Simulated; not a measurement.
# C₃H₁₀BNSi: single points with varied inputs, part 2 of 2

Gaussian basis; the settings change from run to run. Earlier steps stand in the parts before.

## (7) r2SCAN0/cc-pVTZ-DK

Set apart from the defaults: unrestricted orbitals, a point charge of 0.50 e beside it, D3(BJ) with three-body dispersion, high accuracy, the search for lower states set to light.

in.yaml reads:

```yaml
crystal:
  periodic: [false, false, false]
  atoms:
    - {symbol: B, position_ang: [0.041444, -1.364397, -1.868308]}
    - {symbol: N, position_ang: [0.163689, -0.344689, -0.922607]}
    - {symbol: Si, position_ang: [-0.416787, 1.282548, -1.243433]}
    - {symbol: C, position_ang: [0.742947, -0.589745, 0.401310]}
    - {symbol: C, position_ang: [-0.249047, -0.374043, 1.498696]}
    - {symbol: C, position_ang: [-0.096125, 0.503729, 2.479243]}
    - {symbol: H, position_ang: [-0.448096, -1.119592, -2.933417]}
    - {symbol: H, position_ang: [0.428039, -2.467269, -1.596755]}
    - {symbol: H, position_ang: [0.562521, 2.243813, -0.669608]}
    - {symbol: H, position_ang: [-1.739360, 1.533175, -0.615785]}
    - {symbol: H, position_ang: [-0.519705, 1.457530, -2.709607]}
    - {symbol: H, position_ang: [1.103966, -1.622229, 0.418603]}
    - {symbol: H, position_ang: [1.606264, 0.066484, 0.558874]}
    - {symbol: H, position_ang: [-1.148128, -0.984987, 1.449933]}
    - {symbol: H, position_ang: [-0.841292, 0.624528, 3.256735]}
    - {symbol: H, position_ang: [0.786969, 1.132645, 2.540426]}
basis:
  gaussian: {orbitals: cc-pVTZ-DK, point_charges: [{charge: 0.50, position_ang: [5.994, -0.143, 0.566]}]}
magnetization: {spin_polarized: true, initial_magnetization: 0}
hamiltonian: {xc: {name: r2SCAN0}, dispersion: d3bjatm}
accuracy: high
scf: {lower_state_search: light}
output: {forces: true}
```

The run is started by

```sh
$ dft run in.yaml --threads 4 --pin off --events-out ev --progress --plain --max-ram 11315MiB
```

The log of the run:

```text
Functional definition: r2SCAN0
  name "r2SCAN0"
  cite "Bursch, Neugebauer, Ehlert & Grimme, J. Chem. Phys. 156, 134105 (2022) doi:10.1063/5.0086040"
  cite "Furness, Kaplan, Ning, Perdew & Sun, J. Phys. Chem. Lett. 11, 8208 (2020) doi:10.1021/acs.jpclett.0c02405"
  cite "Furness, Kaplan, Ning, Perdew & Sun, J. Phys. Chem. Lett. 11, 9248 (2020) doi:10.1021/acs.jpclett.0c03077"
  parent r2scan
  parameter a = 0.25
  parameter k0 = 0.174
  parameter k1 = 0.065
  parameter a1 = 4.9479
  exchange = (1 - a)*r2scan_x(k0 = k0, k1 = k1, a1 = a1) + a*exact_x
  correlation = r2scan_c
5933 factors; integrals over basis functions are off by at most 2.0e-8 eV
mean field evaluation 1: about -13326.8269 eV, gradient 4.1e1 eV
mean field evaluation 2: about -13322.4007 eV, gradient 5.1e1 eV
mean field evaluation 4: about -13334.2761 eV, gradient 2.5e0 eV
mean field evaluation 8: about -13334.3959 eV, gradient 2.7e-1 eV
mean field evaluation 16: about -13334.3963 eV, gradient 6.9e-5 eV
mean field -13334.39625546 eV, -490.0300240096 hartree, gradient 1.7e-8 eV, S^2 0.000000; 0 other end points of the search recorded, 0 dependent functions left out
the calculation of the forces begins
reference -13334.39625843 eV, -490.0300241189 hartree; 27, 27 occupied and 297, 297 virtual orbitals, 5933 factors
Total energy: -13334.52987902 eV, -490.0349345851 hartree
Relativity: scalar
Atom 0 at     0.041444    -1.364397    -1.868308 Å, force    -0.039987    -0.060387    -0.057032 eV/Å
Atom 1 at     0.163689    -0.344689    -0.922607 Å, force     0.091433    -0.026561     0.008395 eV/Å
Atom 2 at    -0.416787     1.282548    -1.243433 Å, force    -0.146542     0.092528    -0.059022 eV/Å
Atom 3 at     0.742947    -0.589745     0.401310 Å, force     0.046981    -0.091396     0.000492 eV/Å
Atom 4 at    -0.249047    -0.374043     1.498696 Å, force    -0.048121     0.080952     0.168069 eV/Å
Atom 5 at    -0.096125     0.503729     2.479243 Å, force    -0.015085    -0.078526    -0.050920 eV/Å
Atom 6 at    -0.448096    -1.119592    -2.933417 Å, force     0.071859    -0.031508     0.145507 eV/Å
Atom 7 at     0.428039    -2.467269    -1.596755 Å, force    -0.024968     0.125952    -0.024845 eV/Å
Atom 8 at     0.562521     2.243813    -0.669608 Å, force    -0.023328    -0.069335    -0.016434 eV/Å
Atom 9 at    -1.739360     1.533175    -0.615785 Å, force     0.113296    -0.021836    -0.031190 eV/Å
Atom 10 at    -0.519705     1.457530    -2.709607 Å, force     0.031372    -0.014587     0.112579 eV/Å
Atom 11 at     1.103966    -1.622229     0.418603 Å, force    -0.081965     0.147612    -0.006427 eV/Å
Atom 12 at     1.606264     0.066484     0.558874 Å, force    -0.131309    -0.040564    -0.003058 eV/Å
Atom 13 at    -1.148128    -0.984987     1.449933 Å, force     0.167331     0.111627    -0.003560 eV/Å
Atom 14 at    -0.841292     0.624528     3.256735 Å, force     0.137646    -0.021604    -0.154237 eV/Å
Atom 15 at     0.786969     1.132645     2.540426 Å, force    -0.153390    -0.098732    -0.022714 eV/Å
Dipole moment:    -0.063567     0.121603     0.271544 e Å
```

Wall time 24 s (4 threads of AMD EPYC 9R45, shared host); peak memory 4.3 GiB.

Largest force 0.208 eV/Å, dipole 1.46 D, ⟨S²⟩ 0.000.

## (8) PBE-QIDH/pcseg-2

Set apart from the defaults: density fitting with def2-universal-jkfit.

Edit in.yaml of step 7 so:

```diff
@@ -20,7 +20,3 @@
 basis:
-  gaussian: {orbitals: cc-pVTZ-DK, point_charges: [{charge: 0.50, position_ang: [5.994, -0.143, 0.566]}]}
-magnetization: {spin_polarized: true, initial_magnetization: 0}
-hamiltonian: {xc: {name: r2SCAN0}, dispersion: d3bjatm}
-accuracy: high
-scf: {lower_state_search: light}
-output: {forces: true}
+  gaussian: {orbitals: pcseg-2, fitting: {mean_field: def2-universal-jkfit}}
+hamiltonian: {xc: {name: PBE-QIDH}}
```

Same command.

The log of the run:

```text
Functional definition: PBE-QIDH
  name "PBE-QIDH"
  cite "Brémond, Sancho-García, Pérez-Jiménez & Adamo, J. Chem. Phys. 141, 031101 (2014) doi:10.1063/1.4890314"
  cite "Perdew, Burke & Ernzerhof, Phys. Rev. Lett. 77, 3865 (1996) doi:10.1103/PhysRevLett.77.3865"
  parameter a = 3^(-1/3)
  parameter c = 1/3
  exchange = (1 - a)*pbe_x + a*exact_x
  correlation = (1 - c)*pbe_c + c*(mp2_os + mp2_ss)
685 factors; integrals over basis functions are off by at most 1.2e0 eV
mean field evaluation 1: about -13292.2410 eV, gradient 4.7e1 eV
mean field evaluation 2: about -13292.2412 eV, gradient 4.7e1 eV
mean field evaluation 4: about -13297.4372 eV, gradient 7.0e0 eV
mean field evaluation 8: about -13297.5432 eV, gradient 9.1e-2 eV
mean field evaluation 16: about -13297.5432 eV, gradient 1.0e-5 eV
mean field -13297.54324661 eV, -488.6757009144 hartree, gradient 3.3e-6 eV, S^2 0.000000; 0 other end points of the search recorded, 0 dependent functions left out
10 core orbitals not correlated: weight in the atoms' cores, before any rotation towards them, 1.000 or more for the frozen orbitals, at most 0.000 for the correlated occupied ones
reference -13297.54326773 eV, -488.6757016904 hartree; 17, 17 occupied and 297, 297 virtual orbitals, 685 factors
second order -28.42588964 eV of doubles, -0.00000000 eV of singles
Total energy: -13307.01856427 eV, -489.0239124159 hartree
```

It took 1.9 s on 4 threads of AMD EPYC 9R45, shared host; peak memory 0.59 GiB.

## (9) PBE/def2-SVPD

Edit in.yaml of step 8 so:

```diff
@@ -20,3 +20,4 @@
 basis:
-  gaussian: {orbitals: pcseg-2, fitting: {mean_field: def2-universal-jkfit}}
-hamiltonian: {xc: {name: PBE-QIDH}}
+  gaussian: {orbitals: def2-SVPD}
+hamiltonian: {xc: {name: PBE}}
+output: {forces: true}
```

The command is unchanged.

The log of the run:

```text
Functional definition: PBE
  name "PBE"
  cite "Perdew, Burke & Ernzerhof, Phys. Rev. Lett. 77, 3865 (1996) doi:10.1103/PhysRevLett.77.3865"
  parent pbe
  parameter kappa = 0.804
  parameter beta = 0.06672455060314922
  exchange = pbe_x(kappa = kappa, mu = beta*pi^2/3)
  correlation = pbe_c(beta = beta)
1709 factors; their error is unknown
mean field evaluation 1: about -13288.9374 eV, gradient 6.6e1 eV
mean field evaluation 2: about -13261.7784 eV, gradient 1.2e2 eV
mean field evaluation 4: about -13299.9640 eV, gradient 1.1e1 eV
mean field evaluation 8: about -13300.2839 eV, gradient 3.6e-1 eV
mean field evaluation 16: about -13300.2067 eV, gradient 2.7e-3 eV
mean field -13300.20671681 eV, -488.7735816387 hartree, gradient 2.4e-5 eV, S^2 0.000000; 0 other end points of the search recorded, 0 dependent functions left out
the calculation of the forces begins
reference -13300.20676961 eV, -488.7735835792 hartree; 27, 27 occupied and 177, 177 virtual orbitals, 1709 factors
Total energy: -13300.20676961 eV, -488.7735835792 hartree
Atom 0 at     0.041444    -1.364397    -1.868308 Å, force    -0.038901    -0.102673    -0.146318 eV/Å
Atom 1 at     0.163689    -0.344689    -0.922607 Å, force     0.201435    -0.426468     0.082617 eV/Å
Atom 2 at    -0.416787     1.282548    -1.243433 Å, force    -0.202028     0.566436    -0.164962 eV/Å
Atom 3 at     0.742947    -0.589745     0.401310 Å, force    -0.164008     0.022433     0.015190 eV/Å
Atom 4 at    -0.249047    -0.374043     1.498696 Å, force     0.089911    -0.374869    -0.498720 eV/Å
Atom 5 at    -0.096125     0.503729     2.479243 Å, force     0.035879     0.408411     0.502876 eV/Å
Atom 6 at    -0.448096    -1.119592    -2.933417 Å, force    -0.146843     0.058581    -0.336676 eV/Å
Atom 7 at     0.428039    -2.467269    -1.596755 Å, force     0.118497    -0.332166     0.082826 eV/Å
Atom 8 at     0.562521     2.243813    -0.669608 Å, force     0.192012     0.199030     0.120734 eV/Å
Atom 9 at    -1.739360     1.533175    -0.615785 Å, force    -0.272124     0.053340     0.137356 eV/Å
Atom 10 at    -0.519705     1.457530    -2.709607 Å, force    -0.023077     0.043519    -0.290419 eV/Å
Atom 11 at     1.103966    -1.622229     0.418603 Å, force     0.175069    -0.466386     0.011109 eV/Å
Atom 12 at     1.606264     0.066484     0.558874 Å, force     0.401176     0.286468     0.077658 eV/Å
Atom 13 at    -1.148128    -0.984987     1.449933 Å, force    -0.430829    -0.314370    -0.029759 eV/Å
Atom 14 at    -0.841292     0.624528     3.256735 Å, force    -0.366235     0.067467     0.388546 eV/Å
Atom 15 at     0.786969     1.132645     2.540426 Å, force     0.430066     0.311247     0.047941 eV/Å
Dipole moment:     0.054952     0.143961     0.308519 e Å
```

Run time: 1.1 s. Hardware: 4 threads of AMD EPYC 9R45, shared host; peak memory 0.29 GiB.

Largest force 0.649 eV/Å, dipole 1.66 D.

## (10) B3LYP/6-31G

This run has D4 dispersion.

Edit in.yaml of step 9 so:

```diff
@@ -20,4 +20,4 @@
 basis:
-  gaussian: {orbitals: def2-SVPD}
-hamiltonian: {xc: {name: PBE}}
+  gaussian: {orbitals: 6-31G}
+hamiltonian: {xc: {name: B3LYP}, dispersion: d4}
 output: {forces: true}
```

The command is unchanged.

The log of the run:

```text
Functional definition: B3LYP
  name "B3LYP"
  cite "Stephens, Devlin, Chabalowski & Frisch, J. Phys. Chem. 98, 11623 (1994) doi:10.1021/j100096a001"
  cite "Becke, Phys. Rev. A 38, 3098 (1988) doi:10.1103/PhysRevA.38.3098"
  cite "Lee, Yang & Parr, Phys. Rev. B 37, 785 (1988) doi:10.1103/PhysRevB.37.785"
  cite "Vosko, Wilk & Nusair, Can. J. Phys. 58, 1200 (1980) doi:10.1139/p80-159"
  parameter a0 = 0.2
  parameter ax = 0.72
  parameter ac = 0.81
  exchange = (1 - a0 - ax)*slater_x + ax*b88_x + a0*exact_x
  correlation = (1 - ac)*vwn_rpa_c + ac*lyp_c
1099 factors; integrals over basis functions are off by at most 2.4e-4 eV
mean field evaluation 1: about -13308.7192 eV, gradient 5.5e1 eV
mean field evaluation 2: about -13299.7719 eV, gradient 8.1e1 eV
mean field evaluation 4: about -13315.7711 eV, gradient 3.7e0 eV
mean field evaluation 8: about -13316.0692 eV, gradient 8.7e-1 eV
mean field evaluation 16: about -13316.0716 eV, gradient 9.7e-5 eV
mean field -13316.07164511 eV, -489.3566070001 hartree, gradient 2.2e-5 eV, S^2 0.000000; 0 other end points of the search recorded, 0 dependent functions left out
the calculation of the forces begins
reference -13316.07191625 eV, -489.3566169644 hartree; 27, 27 occupied and 51, 51 virtual orbitals, 1099 factors
Total energy: -13316.68199321 eV, -489.3790368793 hartree
Atom 0 at     0.041444    -1.364397    -1.868308 Å, force    -0.021703    -0.388014    -0.343920 eV/Å
Atom 1 at     0.163689    -0.344689    -0.922607 Å, force     0.268717    -1.001998    -0.096618 eV/Å
Atom 2 at    -0.416787     1.282548    -1.243433 Å, force    -0.422734     1.204546    -0.218990 eV/Å
Atom 3 at     0.742947    -0.589745     0.401310 Å, force     0.368274    -0.207058     0.332549 eV/Å
Atom 4 at    -0.249047    -0.374043     1.498696 Å, force    -0.305556    -0.417252    -0.228256 eV/Å
Atom 5 at    -0.096125     0.503729     2.479243 Å, force     0.056110     0.452140     0.523018 eV/Å
Atom 6 at    -0.448096    -1.119592    -2.933417 Å, force     0.034154    -0.076549     0.031023 eV/Å
Atom 7 at     0.428039    -2.467269    -1.596755 Å, force    -0.031705     0.038002    -0.045979 eV/Å
Atom 8 at     0.562521     2.243813    -0.669608 Å, force     0.174994     0.204454     0.096643 eV/Å
Atom 9 at    -1.739360     1.533175    -0.615785 Å, force    -0.262275     0.090311     0.101594 eV/Å
Atom 10 at    -0.519705     1.457530    -2.709607 Å, force    -0.028210     0.061409    -0.249600 eV/Å
Atom 11 at     1.103966    -1.622229     0.418603 Å, force     0.061859    -0.064291    -0.000595 eV/Å
Atom 12 at     1.606264     0.066484     0.558874 Å, force     0.112696     0.050524     0.004195 eV/Å
Atom 13 at    -1.148128    -0.984987     1.449933 Å, force    -0.035017    -0.067604    -0.042712 eV/Å
Atom 14 at    -0.841292     0.624528     3.256735 Å, force    -0.003700     0.059483     0.074295 eV/Å
Atom 15 at     0.786969     1.132645     2.540426 Å, force     0.034096     0.061899     0.063355 eV/Å
Dipole moment:     0.039080     0.181143     0.315180 e Å
```

It took 0.65 s on 4 threads of AMD EPYC 9R45, shared host.

Largest force 1.295 eV/Å, dipole 1.76 D.

## (11) The runs in one table

| level | charge | multiplicity | geometry | functions | energy (eV) | time |
| --- | --- | --- | --- | --- | --- | --- |
| RPA/def2-SVP | 0 | 1 | relaxed | 138 | -13290.839 | 1.2 s |
| LC-wPBE/aug-cc-pVTZ | 1 | 2 | scaled | 510 | -13289.845 | 30 s |
| PBE/6-31++G** | 0 | 1 | scaled | 178 | -13302.609 | 4.4 s |
| B97M-V/def2-SVP | 1 | 2 | shaken | 138 | -13293.953 | 6 s |
| revPBE0/cc-pVTZ-DK | 0 | 1 | relaxed | 324 | -13336.125 | 1.8 s |
| r2SCAN0/cc-pVTZ-DK | 0 | 1 | relaxed, point charge | 324 | -13334.530 | 24 s |
| PBE-QIDH/pcseg-2 | 0 | 1 | relaxed | 324 | -13307.019 | 1.9 s |
| PBE/def2-SVPD | 0 | 1 | relaxed | 204 | -13300.207 | 1.1 s |
| B3LYP/6-31G | 0 | 1 | relaxed | 78 | -13316.682 | 0.65 s |

## (12) Summary of results

The summary covers parts 1 to 2.

| quantity | value |
| --- | --- |
| runs | 9 |
| quickest | B3LYP/6-31G, 0.65 s |
| slowest | LC-wPBE/aug-cc-pVTZ, 30 s |
| spread of total energies, same state and geometry | 45.3 eV |
| dipole, same state and geometry | 1.66 to 1.76 D |

LC-wPBE/aug-cc-pVTZ took 45 times as long as B3LYP/6-31G. The jobs differ in tasks and options as well as level. Total energies at one charge and spin differ by 45 eV between levels, so only differences within one level mean anything. Some of these runs are scalar-relativistic and others not, which shifts the totals of all-electron atoms past neon by eV; core potentials, where a basis has them, take the core out of the total altogether. At the PBE0-D4/def2-TZVP geometry and in the same state, runs without warnings or point charges leave forces up to 1.30 eV/Å (B3LYP/6-31G), against 6.0 eV/Å where the atoms were moved.
